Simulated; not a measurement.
# CH₂FNOSi: trial inputs and their diagnosis

Aim: try 3 inputs for CH₂FNOSi as typed, read how each ends, and find what has to change.

Method: the settings change from run to run; program: unnamed code, Gaussian basis.

## 1. The relaxed structure

An earlier PBE0-D4 in a triple-zeta def2 set relaxation fixed the geometry.

SMILES `O=C1N[SiH]1F`, 7 atoms, charge 0, spin multiplicity 1.

Atoms are counted from 1 here; the program's logs count them from 0.

Bond lengths: O1–C2 1.192 Å, C2–N3 1.380 Å, C2–Si4 1.849 Å, N3–Si4 1.714 Å, N3–H6 1.014 Å, Si4–F5 1.587 Å, Si4–H7 1.477 Å. Angles: O1–C2–N3 135.4°, O1–C2–Si4 162.4°, N3–C2–Si4 62.1°, C2–N3–Si4 72.5°, C2–N3–H6 129.7°, Si4–N3–H6 157.8°, C2–Si4–N3 45.4°, C2–Si4–F5 124.2°, C2–Si4–H7 129.1°, N3–Si4–F5 117.8°, N3–Si4–H7 119.6°, F5–Si4–H7 105.8°.

## 2. Try 1

in.yaml reads:

```yaml
crystal:
  periodic: [false, false, false]
  atoms:
    - {symbol: O, position_ang: [0.141541, -1.847054, 1.342969]}
    - {symbol: C, position_ang: [0.099865, -0.902902, 0.616529]}
    - {symbol: N, position_ang: [-0.300123, 0.412099, 0.736029]}
    - {symbol: Si, position_ang: [0.235371, 0.180974, -0.875533]}
    - {symbol: F, position_ang: [-0.848475, 0.243384, -2.032895]}
    - {symbol: H, position_ang: [-0.668044, 0.906388, 1.540893]}
    - {symbol: H, position_ang: [1.400963, 0.939011, -1.373691]}
basis:
  gaussian: {orbitals: def2-SVP, nuclear_model: gaussian}
hamiltonian: {xc: {name: wB97X-D}}
scf: {lower_state_search: off}
output: {forces: true}
```

Run with:

```bash
dft run in.yaml --threads 2 --pin off --events-out ev --progress --plain --max-ram 4352MiB
```

Log:

```text
Error: YAML parse error: error: line 13 column 19: hamiltonian.xc: no functional is named "wB97X-D"; the names, which are not case-sensitive, are SVWN5, SPW92, PBE, PBE0, PBEsol, revPBE, revPBE0, RPBE, rPW86-PBE, HSE06, wPBEh, LC-wPBE, HISS, HF, BLYP, B3LYP, B3LYP5, BHLYP, CAM-B3LYP, r2SCAN, r2SCANh, r2SCAN0, r2SCAN50, B97, wB97, wB97X, wB97X-V, B97M-V, wB97M-V, B2PLYP, B2GP-PLYP, PBE0-DH, PBE-QIDH
  --> <input>:13:19
   |
11 | basis:
12 |   gaussian: {orbitals: def2-SVP, nuclear_model: gaussian}
13 | hamiltonian: {xc: {name: wB97X-D}}
   |                   ^ hamiltonian.xc: no functional is named "wB97X-D"; the names, which are not case-sensitive, are SVWN5, SPW92, PBE, PBE0, PBEsol, revPBE, revPBE0, RPBE, rPW86-PBE, HSE06, wPBEh, LC-wPBE, HISS, HF, BLYP, B3LYP, B3LYP5, BHLYP, CAM-B3LYP, r2SCAN, r2SCANh, r2SCAN0, r2SCAN50, B97, wB97, wB97X, wB97X-V, B97M-V, wB97M-V, B2PLYP, B2GP-PLYP, PBE0-DH, PBE-QIDH
14 | scf: {lower_state_search: off}
15 | output: {forces: true}
   |
```

It took 0.05 s on 2 threads of Arm Neoverse V2, shared host.

What is wrong: Refused before any calculation. The method's name isn't one that the program takes here. To mend it, name a functional that the program knows.

## 3. Try 2

in.yaml reads:

```yaml
crystal:
  periodic: [true, true, true]
  atoms:
    - {symbol: O, position_ang: [0.366499, -1.763423, 1.269736]}
    - {symbol: C, position_ang: [0.104729, -0.846242, 0.561002]}
    - {symbol: N, position_ang: [-0.177233, 0.431108, 0.872352]}
    - {symbol: Si, position_ang: [0.303546, 0.416939, -0.895481]}
    - {symbol: F, position_ang: [-0.605208, 0.072045, -1.757590]}
    - {symbol: H, position_ang: [-0.495170, 0.855891, 1.781422]}
    - {symbol: H, position_ang: [1.406663, 0.850845, -1.114094]}
basis:
  gaussian: {orbitals: ANO-RCC-VTZP}
hamiltonian: {xc: {name: B3LYP5}}
```

The command is unchanged.

Log:

```text
Error: YAML parse error: error: line 2 column 3: crystal: missing field `lattice` (a structure is typed as `lattice` and `atoms`, a molecule's as `atoms` in Å alone, or read from a run's directory, `checkpoint`)
 --> <input>:2:3
  |
1 | crystal:
2 |   periodic: [true, true, true]
  |   ^ crystal: missing field `lattice` (a structure is typed as `lattice` and `atoms`, a molecule's as `atoms` in Å alone, or read from a run's directory, `checkpoint`)
3 |   atoms:
4 |     - {symbol: O, position_ang: [0.366499, -1.763423, 1.269736]}
  |
```

Run time: 0.05 s. Hardware: 2 threads of Arm Neoverse V2, shared host.

Diagnosis: Refused before any calculation. The molecule is marked periodic without a cell. Its coordinates are also moved off the relaxed structure. To mend it, set periodic to false, or give a lattice.

## 4. Try 3

in.yaml reads:

```yaml
crystal:
  periodic: [false, false, false]
  atoms:
    - {symbol: O, position_ang: [0.084925, -1.108232, 0.805782]}
    - {symbol: C, position_ang: [0.059919, -0.632031, 0.369917]}
    - {symbol: N, position_ang: [-0.180074, 0.247259, 0.441617]}
    - {symbol: Si, position_ang: [0.164760, 0.126682, -0.612873]}
    - {symbol: F, position_ang: [-0.509085, 0.170368, -1.219737]}
    - {symbol: H, position_ang: [-0.467631, 0.543833, 0.924536]}
    - {symbol: H, position_ang: [0.980674, 0.563407, -0.961584]}
basis:
  gaussian: {orbitals: def2-mTZVP}
hamiltonian: {xc: {name: B97}}
```

Launched as before.

Log, shortened:

```text
Functional definition: B97
  name "B97"
  cite "Becke, J. Chem. Phys. 107, 8554 (1997) doi:10.1063/1.475007"
[...]
      + integral(e_c_pw_opposite_spin*poly(b97_u_opposite, cos0, cos1, cos2))
928 factors; their error is unknown
[...]
mean field -15039.56478209 eV, -552.6938115588 hartree, gradient 1.9e-5 eV, S^2 0.000000; 0 other end points of the search recorded, 0 dependent functions left out
reference -15039.56480365 eV, -552.6938123509 hartree; 23, 23 occupied and 86, 86 virtual orbitals, 928 factors
Total energy: -15039.56480365 eV, -552.6938123509 hartree
```

Run time: 3.1 s. Hardware: 2 threads of Arm Neoverse V2, shared host.

What is wrong: The run converged, but a converged run isn't a right one. The geometry is squeezed well below its size. The shortest distance is 0.64 Å (N3–H6), against 1.01 Å in the relaxed molecule. Its energy is no property of the relaxed molecule. Cure: use the relaxed coordinates.

## 5. How the tries ended

```tsv
try	level	ended	cause	time
1	wB97X-D/def2-SVP	refused	the method's name isn't one that the program takes here	0.05 s
2	B3LYP5/ANO-RCC-VTZP	refused	the molecule is marked periodic without a cell	0.05 s
3	B97/def2-mTZVP	converged	the geometry is squeezed well below its size	3.1 s
```

**Reading.** 2 refused, 1 converged. A refusal costs next to no computing time. The dangerous case is the input that converges on a wrong geometry, charge, spin, basis or grid: often only a look at the input shows it.
